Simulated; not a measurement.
**TiBr3Cl: a spread of methods and bases**

How do the results and run time of TiBr3Cl respond when the settings are drawn wide?

Method: the settings change from run to run; program: unnamed code, Gaussian basis.

## 1. The molecule

An earlier PBE0-D4 in a triple-zeta def2 set relaxation fixed the geometry.

SMILES `[Cl][Ti]([Br])([Br])[Br]`, 5 atoms, charge 0, spin multiplicity 1.

Atoms are counted from 1 here; the program's logs count them from 0.

Bond lengths: Cl1–Ti2 2.160 Å, Ti2–Br3 2.315 Å, Ti2–Br4 2.315 Å, Ti2–Br5 2.315 Å. Angles: Cl1–Ti2–Br3 109.6°, Cl1–Ti2–Br4 109.6°, Cl1–Ti2–Br5 109.6°, Br3–Ti2–Br4 109.4°, Br3–Ti2–Br5 109.4°, Br4–Ti2–Br5 109.4°.

## 2. B97/aug-pcseg-2

Set apart from the defaults: coordinates scaled by 1.25, a point charge of -1.00 e beside it, high accuracy.

File in.yaml:

```yaml
crystal:
  periodic: [false, false, false]
  atoms:
    - {symbol: Cl, position_ang: [-1.043824, -0.266059, 2.507148]}
    - {symbol: Ti, position_ang: [-0.003353, -0.022116, 0.027381]}
    - {symbol: Br, position_ang: [2.391897, -1.632777, -0.180802]}
    - {symbol: Br, position_ang: [-1.938434, -0.921039, -1.927664]}
    - {symbol: Br, position_ang: [0.656089, 2.749993, -0.477939]}
basis:
  gaussian: {orbitals: aug-pcseg-2, point_charges: [{charge: -1.00, position_ang: [6.279, -0.813, -0.317]}]}
hamiltonian: {xc: {name: B97}}
accuracy: high
```

On the command line:

```bash
$ dft run in.yaml --threads 4 --pin off --events-out ev --progress --plain --max-ram 11315MiB
```

The log of the run:

```text
Functional definition: B97
  name "B97"
  cite "Becke, J. Chem. Phys. 107, 8554 (1997) doi:10.1063/1.475007"
  parameter cx = 0.1943
  parameter cx0 = 0.8094
  parameter cx1 = 0.5073
  parameter cx2 = 0.7481
  parameter css0 = 0.1737
  parameter css1 = 2.3487
  parameter css2 = -2.4868
  parameter cos0 = 0.9454
  parameter cos1 = 0.7471
  parameter cos2 = -4.5961
  exchange = spin_sum(e_x_unif_s*poly(b97_u_x, cx0, cx1, cx2)) + cx*exact_x
  correlation = spin_sum(e_c_pw_same_spin*poly(b97_u_same, css0, css1, css2))
      + integral(e_c_pw_opposite_spin*poly(b97_u_opposite, cos0, cos1, cos2))
4604 factors; integrals over basis functions are off by at most 6.3e-9 eV
mean field evaluation 1: about -245761.1196 eV, gradient 5.0e1 eV
mean field evaluation 2: about -245037.0808 eV, gradient 5.3e2 eV
mean field evaluation 4: about -245210.2549 eV, gradient 4.7e2 eV
mean field evaluation 8: about -245770.1469 eV, gradient 5.7e-1 eV
mean field evaluation 16: about -245770.1492 eV, gradient 2.0e-7 eV
mean field -245770.14924727 eV, -9031.8863958468 hartree, gradient 2.4e-8 eV, S^2 0.000000; 0 other end points of the search recorded, 0 dependent functions left out
reference -245770.14925203 eV, -9031.8863960218 hartree; 72, 72 occupied and 236, 236 virtual orbitals, 4604 factors
Total energy: -245770.14925203 eV, -9031.8863960218 hartree
```

Wall time 1.9 min (4 threads of Arm Neoverse V2, shared host); peak memory 3.6 GiB.

## 3. CAM-B3LYP/pcseg-2

Set apart from the defaults: D3(BJ) dispersion, high accuracy.

File in.yaml:

```yaml
crystal:
  periodic: [false, false, false]
  atoms:
    - {symbol: Cl, position_ang: [-0.835059, -0.212848, 2.005719]}
    - {symbol: Ti, position_ang: [-0.002683, -0.017693, 0.021905]}
    - {symbol: Br, position_ang: [1.913518, -1.306222, -0.144641]}
    - {symbol: Br, position_ang: [-1.550747, -0.736832, -1.542131]}
    - {symbol: Br, position_ang: [0.524871, 2.199994, -0.382351]}
basis:
  gaussian: {orbitals: pcseg-2}
hamiltonian: {xc: {name: CAM-B3LYP}, dispersion: d3bj}
accuracy: high
```

Same command.

The log of the run:

```text
Functional definition: CAM-B3LYP
  name "CAM-B3LYP"
  cite "Yanai, Tew & Handy, Chem. Phys. Lett. 393, 51 (2004) doi:10.1016/j.cplett.2004.06.011"
  cite "Iikura, Tsuneda, Yanai & Hirao, J. Chem. Phys. 115, 3540 (2001) doi:10.1063/1.1383587"
  cite "Becke, Phys. Rev. A 38, 3098 (1988) doi:10.1103/PhysRevA.38.3098"
  cite "Lee, Yang & Parr, Phys. Rev. B 37, 785 (1988) doi:10.1103/PhysRevB.37.785"
  cite "Vosko, Wilk & Nusair, Can. J. Phys. 58, 1200 (1980) doi:10.1139/p80-159"
  parameter alpha = 0.19
  parameter beta = 0.46
  parameter omega = 0.33/bohr
  parameter ac = 0.81
  # Exact exchange under (alpha + beta erf(omega r))/r, Becke's under what is left of 1/r.
  exchange = (1 - alpha - beta)*b88_x + beta*b88_x_sr(omega) + alpha*exact_x + beta*exact_x_lr(omega)
  correlation = (1 - ac)*vwn5_c + ac*lyp_c
3492 factors; integrals over basis functions are off by at most 4.8e-9 eV
584 factors; integrals over basis functions are off by at most 5.0e-9 eV
mean field evaluation 1: about -245798.1392 eV, gradient 2.9e1 eV
mean field evaluation 2: about -245754.7741 eV, gradient 1.8e2 eV
mean field evaluation 4: about -245800.4252 eV, gradient 2.3e0 eV
mean field evaluation 8: about -245800.5159 eV, gradient 5.5e-1 eV
mean field evaluation 16: about -245800.5167 eV, gradient 2.7e-4 eV
mean field -245800.51668429 eV, -9033.0023785735 hartree, gradient 8.4e-8 eV, S^2 0.000000; 0 other end points of the search recorded, 0 dependent functions left out
reference -245800.51670311 eV, -9033.0023792652 hartree; 72, 72 occupied and 147, 147 virtual orbitals, 3492 factors
Total energy: -245800.82213603 eV, -9033.0136037179 hartree
```

It took 25 s on 4 threads of Arm Neoverse V2, shared host; peak memory 1.9 GiB.

## 4. MP2/aug-pcseg-2

This run has finite nuclei, correlated electrons set to all.

Edit in.yaml of step 3 so:

```diff
@@ -9,4 +9,5 @@
 basis:
-  gaussian: {orbitals: pcseg-2}
-hamiltonian: {xc: {name: CAM-B3LYP}, dispersion: d3bj}
-accuracy: high
+  gaussian: {orbitals: aug-pcseg-2, nuclear_model: gaussian}
+hamiltonian: {xc: {name: HF}}
+correlation: {method: mp2, electrons: all}
+output: {forces: true}
```

Same command.

The log of the run:

```text
Functional definition: HF
  name "HF"
  cite "Fock, Z. Phys. 61, 126 (1930) doi:10.1007/BF01340294"
  parent pbe
  exchange = exact_x
  correlation = 0
2087 factors; integrals over basis functions are off by at most 1.2e-3 eV
mean field evaluation 1: about -245589.0024 eV, gradient 4.4e1 eV
mean field evaluation 2: about -245589.2000 eV, gradient 4.4e1 eV
mean field evaluation 4: about -245594.4382 eV, gradient 7.8e0 eV
mean field evaluation 8: about -245594.6326 eV, gradient 7.6e-1 eV
mean field evaluation 16: about -245594.6397 eV, gradient 1.7e-6 eV
mean field -245594.63966118 eV, -9025.4365375228 hartree, gradient 1.7e-6 eV, S^2 0.000000; 0 other end points of the search recorded, 0 dependent functions left out
reference -245594.63966118 eV, -9025.4365375228 hartree; 72, 72 occupied and 236, 236 virtual orbitals, 2087 factors
second order -42.52635610 eV of doubles, -0.00000000 eV of singles
the calculation of the forces begins
Total energy: -245637.16601728 eV, -9026.9993522840 hartree
Atom 0 at    -0.835059    -0.212848     2.005719 Å, force     0.074378     0.017431    -0.177212 eV/Å
Atom 1 at    -0.002683    -0.017693     0.021905 Å, force     0.054651     0.012844    -0.130415 eV/Å
Atom 2 at     1.913518    -1.306222    -0.144641 Å, force    -0.282710     0.191216     0.021779 eV/Å
Atom 3 at    -1.550747    -0.736832    -1.542131 Å, force     0.230618     0.106840     0.228850 eV/Å
Atom 4 at     0.524871     2.199994    -0.382351 Å, force    -0.076937    -0.328332     0.056998 eV/Å
Dipole moment:     0.016557     0.003881    -0.039455 e Å
```

It took 75 s on 4 threads of Arm Neoverse V2, shared host; peak memory 1.9 GiB.

Largest force 0.342 eV/Å, dipole 0.21 D.

## 5. wB97/aug-cc-pVTZ

Options: atoms shaken by 0.15 Å.

File in.yaml:

```yaml
crystal:
  periodic: [false, false, false]
  atoms:
    - {symbol: Cl, position_ang: [-0.978011, -0.065991, 2.023395]}
    - {symbol: Ti, position_ang: [0.177162, -0.066875, 0.156348]}
    - {symbol: Br, position_ang: [1.811283, -1.191817, -0.008601]}
    - {symbol: Br, position_ang: [-1.404049, -1.132951, -1.467646]}
    - {symbol: Br, position_ang: [0.341045, 2.045942, -0.278111]}
basis:
  gaussian: {orbitals: aug-cc-pVTZ}
hamiltonian: {xc: {name: wB97}}
output: {forces: true}
```

Launched as before.

The log of the run:

```text
Functional definition: wB97
  name "wB97"
  cite "Chai & Head-Gordon, J. Chem. Phys. 128, 084106 (2008) doi:10.1063/1.2834918"
  cite "Becke, J. Chem. Phys. 107, 8554 (1997) doi:10.1063/1.475007"
  parameter omega = 0.4/bohr
  parameter cx1 = 1.13116
  parameter cx2 = -2.74915
  parameter cx3 = 12.0900
  parameter cx4 = -5.71642
  parameter css1 = -2.55352
  parameter css2 = 11.8926
  parameter css3 = -26.9452
  parameter css4 = 17.0927
  parameter cos1 = 3.99051
  parameter cos2 = -17.0066
  parameter cos3 = 1.07292
  parameter cos4 = 8.88211
  # The coefficients of nought are those of the uniform gas.
  exchange = spin_sum(e_x_unif_sr(omega)*poly(b97_u_x, 1, cx1, cx2, cx3, cx4)) + exact_x_lr(omega)
  correlation = spin_sum(e_c_pw_same_spin*poly(b97_u_same, 1, css1, css2, css3, css4))
      + integral(e_c_pw_opposite_spin*poly(b97_u_opposite, 1, cos1, cos2, cos3, cos4))
2192 factors; their error is unknown
698 factors; integrals over basis functions are off by at most 4.1e-5 eV
mean field evaluation 1: about -245797.1201 eV, gradient 2.8e1 eV
mean field evaluation 2: about -245786.2632 eV, gradient 9.3e1 eV
mean field evaluation 4: about -245799.4105 eV, gradient 2.5e0 eV
mean field evaluation 8: about -245799.4286 eV, gradient 8.9e-2 eV
mean field evaluation 16: about -245799.3985 eV, gradient 2.7e-4 eV
mean field -245799.39852601 eV, -9032.9612870147 hartree, gradient 5.3e-5 eV, S^2 0.000000; 0 other end points of the search recorded, 0 dependent functions left out
the calculation of the forces begins
reference -245799.39850732 eV, -9032.9612863276 hartree; 72, 72 occupied and 248, 248 virtual orbitals, 2192 factors
Total energy: -245799.39850732 eV, -9032.9612863276 hartree
Atom 0 at    -0.978011    -0.065991     2.023395 Å, force     0.411613    -0.316300     0.084393 eV/Å
Atom 1 at     0.177162    -0.066875     0.156348 Å, force    -9.835879     1.717114     0.411021 eV/Å
Atom 2 at     1.811283    -1.191817    -0.008601 Å, force     7.856805    -5.060347    -0.471365 eV/Å
Atom 3 at    -1.404049    -1.132951    -1.467646 Å, force     0.933652     0.682030     0.829403 eV/Å
Atom 4 at     0.341045     2.045942    -0.278111 Å, force     0.633809     2.977502    -0.853453 eV/Å
Dipole moment:     0.666554     0.070085     0.058134 e Å
```

Run time: 36 s. Hardware: 4 threads of Arm Neoverse V2, shared host; peak memory 1.6 GiB.

Largest force 9.993 eV/Å, dipole 3.23 D.

## 6. B3LYP5/def2-SVP

File in.yaml:

```yaml
crystal:
  periodic: [false, false, false]
  atoms:
    - {symbol: Cl, position_ang: [-0.835059, -0.212848, 2.005719]}
    - {symbol: Ti, position_ang: [-0.002683, -0.017693, 0.021905]}
    - {symbol: Br, position_ang: [1.913518, -1.306222, -0.144641]}
    - {symbol: Br, position_ang: [-1.550747, -0.736832, -1.542131]}
    - {symbol: Br, position_ang: [0.524871, 2.199994, -0.382351]}
basis:
  gaussian: {orbitals: def2-SVP}
hamiltonian: {xc: {name: B3LYP5}}
output: {forces: true}
```

Same command.

The log of the run:

```text
Functional definition: B3LYP5
  name "B3LYP5"
  cite "Stephens, Devlin, Chabalowski & Frisch, J. Phys. Chem. 98, 11623 (1994) doi:10.1021/j100096a001"
  cite "Becke, Phys. Rev. A 38, 3098 (1988) doi:10.1103/PhysRevA.38.3098"
  cite "Lee, Yang & Parr, Phys. Rev. B 37, 785 (1988) doi:10.1103/PhysRevB.37.785"
  cite "Vosko, Wilk & Nusair, Can. J. Phys. 58, 1200 (1980) doi:10.1139/p80-159"
  parameter a0 = 0.2
  parameter ax = 0.72
  parameter ac = 0.81
  exchange = (1 - a0 - ax)*slater_x + ax*b88_x + a0*exact_x
  correlation = (1 - ac)*vwn5_c + ac*lyp_c
1417 factors; integrals over basis functions are off by at most 9.1e-4 eV
mean field evaluation 1: about -245738.0428 eV, gradient 2.1e1 eV
mean field evaluation 2: about -245696.9427 eV, gradient 1.6e2 eV
mean field evaluation 4: about -245739.1629 eV, gradient 2.3e0 eV
mean field evaluation 8: about -245739.2042 eV, gradient 1.4e-1 eV
mean field evaluation 16: about -245739.2043 eV, gradient 6.0e-5 eV
mean field -245739.20426802 eV, -9030.7491888347 hartree, gradient 6.0e-5 eV, S^2 0.000000; 0 other end points of the search recorded, 0 dependent functions left out
the calculation of the forces begins
reference -245739.20460283 eV, -9030.7492011387 hartree; 72, 72 occupied and 73, 73 virtual orbitals, 1417 factors
Total energy: -245739.20460283 eV, -9030.7492011387 hartree
Atom 0 at    -0.835059    -0.212848     2.005719 Å, force    -0.076747    -0.017985     0.182926 eV/Å
Atom 1 at    -0.002683    -0.017693     0.021905 Å, force    -0.018255    -0.004307     0.043500 eV/Å
Atom 2 at     1.913518    -1.306222    -0.144641 Å, force     0.202133    -0.135727    -0.018034 eV/Å
Atom 3 at    -1.550747    -0.736832    -1.542131 Å, force    -0.162944    -0.075747    -0.165316 eV/Å
Atom 4 at     0.524871     2.199994    -0.382351 Å, force     0.055812     0.233766    -0.043076 eV/Å
Dipole moment:     0.012518     0.002935    -0.029823 e Å
```

Wall time 4.1 s (4 threads of Arm Neoverse V2, shared host).

Largest force 0.244 eV/Å, dipole 0.16 D.

## 7. LC-wPBE/def2-mTZVP

Options: relativity set to none.

Edit in.yaml of step 6 so:

```diff
@@ -9,4 +9,3 @@
 basis:
-  gaussian: {orbitals: def2-SVP}
-hamiltonian: {xc: {name: B3LYP5}}
-output: {forces: true}
+  gaussian: {orbitals: def2-mTZVP}
+hamiltonian: {xc: {name: LC-wPBE}, pseudopotentials: {relativity: none}}
```

The command is unchanged.

The log of the run:

```text
Functional definition: LC-wPBE
  name "LC-wPBE"
  cite "Vydrov & Scuseria, J. Chem. Phys. 125, 234109 (2006) doi:10.1063/1.2409292"
  cite "Heyd & Scuseria, J. Chem. Phys. 120, 7274 (2004) doi:10.1063/1.1668634"
  cite "Ernzerhof & Perdew, J. Chem. Phys. 109, 3313 (1998) doi:10.1063/1.476928"
  cite "Perdew, Burke & Ernzerhof, Phys. Rev. Lett. 77, 3865 (1996) doi:10.1103/PhysRevLett.77.3865"
  parent pbe
  parameter omega = 0.4/bohr
  exchange = pbe_x_sr(omega) + exact_x_lr(omega)
  correlation = pbe_c
1669 factors; their error is unknown
451 factors; integrals over basis functions are off by at most 1.4e-5 eV
mean field evaluation 1: about -245740.2788 eV, gradient 4.5e1 eV
mean field evaluation 2: about -245638.2680 eV, gradient 3.0e2 eV
mean field evaluation 4: about -245745.9511 eV, gradient 5.2e0 eV
mean field evaluation 8: about -245746.0028 eV, gradient 1.8e-1 eV
mean field evaluation 16: about -245745.9307 eV, gradient 3.4e-4 eV
mean field -245745.93067425 eV, -9030.9963797041 hartree, gradient 2.7e-5 eV, S^2 0.000000; 0 other end points of the search recorded, 0 dependent functions left out
reference -245745.93067426 eV, -9030.9963797044 hartree; 72, 72 occupied and 91, 91 virtual orbitals, 1669 factors
Total energy: -245745.93067426 eV, -9030.9963797044 hartree
```

It took 3.5 s on 4 threads of Arm Neoverse V2, shared host.

## 8. B97/6-31G

This run has high accuracy.

Edit in.yaml of step 7 so:

```diff
@@ -9,3 +9,4 @@
 basis:
-  gaussian: {orbitals: def2-mTZVP}
-hamiltonian: {xc: {name: LC-wPBE}, pseudopotentials: {relativity: none}}
+  gaussian: {orbitals: 6-31G}
+hamiltonian: {xc: {name: B97}}
+accuracy: high
```

Same command.

The log of the run:

```text
Functional definition: B97
  name "B97"
  cite "Becke, J. Chem. Phys. 107, 8554 (1997) doi:10.1063/1.475007"
  parameter cx = 0.1943
  parameter cx0 = 0.8094
  parameter cx1 = 0.5073
  parameter cx2 = 0.7481
  parameter css0 = 0.1737
  parameter css1 = 2.3487
  parameter css2 = -2.4868
  parameter cos0 = 0.9454
  parameter cos1 = 0.7471
  parameter cos2 = -4.5961
  exchange = spin_sum(e_x_unif_s*poly(b97_u_x, cx0, cx1, cx2)) + cx*exact_x
  correlation = spin_sum(e_c_pw_same_spin*poly(b97_u_same, css0, css1, css2))
      + integral(e_c_pw_opposite_spin*poly(b97_u_opposite, cos0, cos1, cos2))
2424 factors; integrals over basis functions are off by at most 5.2e-9 eV
mean field evaluation 1: about -245733.3308 eV, gradient 3.6e1 eV
mean field evaluation 2: about -245463.2053 eV, gradient 4.0e2 eV
mean field evaluation 4: about -245734.3074 eV, gradient 3.7e1 eV
mean field evaluation 8: about -245737.2787 eV, gradient 7.5e-1 eV
mean field evaluation 16: about -245737.2800 eV, gradient 9.5e-5 eV
mean field -245737.27996991 eV, -9030.6784721832 hartree, gradient 7.0e-8 eV, S^2 0.000000; 0 other end points of the search recorded, 0 dependent functions left out
reference -245737.27997305 eV, -9030.6784722987 hartree; 72, 72 occupied and 57, 57 virtual orbitals, 2424 factors
Total energy: -245737.27997305 eV, -9030.6784722987 hartree
```

Run time: 25 s. Hardware: 4 threads of Arm Neoverse V2, shared host; peak memory 1.2 GiB.

## 9. SVWN5/def2-mTZVP

Edit in.yaml of step 8 so:

```diff
@@ -9,4 +9,4 @@
 basis:
-  gaussian: {orbitals: 6-31G}
-hamiltonian: {xc: {name: B97}}
-accuracy: high
+  gaussian: {orbitals: def2-mTZVP}
+hamiltonian: {xc: {name: SVWN5}}
+output: {forces: true}
```

The command is unchanged.

The log of the run:

```text
Functional definition: SVWN5
  name "SVWN5"
  cite "Dirac, Proc. Camb. Phil. Soc. 26, 376 (1930) doi:10.1017/S0305004100016108"
  cite "Slater, Phys. Rev. 81, 385 (1951) doi:10.1103/PhysRev.81.385"
  cite "Vosko, Wilk & Nusair, Can. J. Phys. 58, 1200 (1980) doi:10.1139/p80-159"
  exchange = slater_x
  correlation = vwn5_c
1669 factors; their error is unknown
mean field evaluation 1: about -245396.4520 eV, gradient 5.0e1 eV
mean field evaluation 2: about -245364.7762 eV, gradient 1.1e2 eV
mean field evaluation 4: about -245391.9723 eV, gradient 7.2e1 eV
mean field evaluation 8: about -245400.5842 eV, gradient 7.4e-2 eV
mean field -245400.58422210 eV, -9018.3051316721 hartree, gradient 2.4e-5 eV, S^2 0.000000; 0 other end points of the search recorded, 0 dependent functions left out
the calculation of the forces begins
reference -245400.58426431 eV, -9018.3051332231 hartree; 72, 72 occupied and 91, 91 virtual orbitals, 1669 factors
Total energy: -245400.58426431 eV, -9018.3051332231 hartree
Atom 0 at    -0.835059    -0.212848     2.005719 Å, force     0.036745     0.008615    -0.087546 eV/Å
Atom 1 at    -0.002683    -0.017693     0.021905 Å, force     0.039655     0.009256    -0.094489 eV/Å
Atom 2 at     1.913518    -1.306222    -0.144641 Å, force    -0.158150     0.105472     0.015986 eV/Å
Atom 3 at    -1.550747    -0.736832    -1.542131 Å, force     0.125975     0.058741     0.130573 eV/Å
Atom 4 at     0.524871     2.199994    -0.382351 Å, force    -0.044225    -0.182084     0.035476 eV/Å
Dipole moment:     0.020758     0.004866    -0.049467 e Å
```

It took 1.9 s on 4 threads of Arm Neoverse V2, shared host.

Largest force 0.191 eV/Å, dipole 0.26 D.

## 10. All runs side by side

```tsv
level	charge	multiplicity	geometry	functions	energy (eV)	time
B97/aug-pcseg-2	0	1	scaled, point charge	308	-245770.149	1.9 min
CAM-B3LYP/pcseg-2	0	1	relaxed	219	-245800.822	25 s
MP2/aug-pcseg-2	0	1	relaxed	308	-245637.166	75 s
wB97/aug-cc-pVTZ	0	1	shaken	320	-245799.399	36 s
B3LYP5/def2-SVP	0	1	relaxed	145	-245739.205	4.1 s
LC-wPBE/def2-mTZVP	0	1	relaxed	163	-245745.931	3.5 s
B97/6-31G	0	1	relaxed	129	-245737.280	25 s
SVWN5/def2-mTZVP	0	1	relaxed	163	-245400.584	1.9 s
```

## 11. Outcome

```
                                         quantity                     value
                                             runs                         8
                                         quickest   SVWN5/def2-mTZVP, 1.9 s
                                          slowest  B97/aug-pcseg-2, 1.9 min
spread of total energies, same state and geometry                  400.2 eV
                  dipole, same state and geometry            0.16 to 0.26 D
```

**Reading.** Run time spans a factor of 61, from SVWN5/def2-mTZVP to B97/aug-pcseg-2. The jobs differ in tasks and options as well as level. The totals spread over 400 eV; they can't be compared across methods or bases. At the PBE0-D4/def2-TZVP geometry and in the same state, the sound runs without point charges leave forces up to 0.34 eV/Å (MP2/aug-pcseg-2), against 10.0 eV/Å where the atoms were moved.
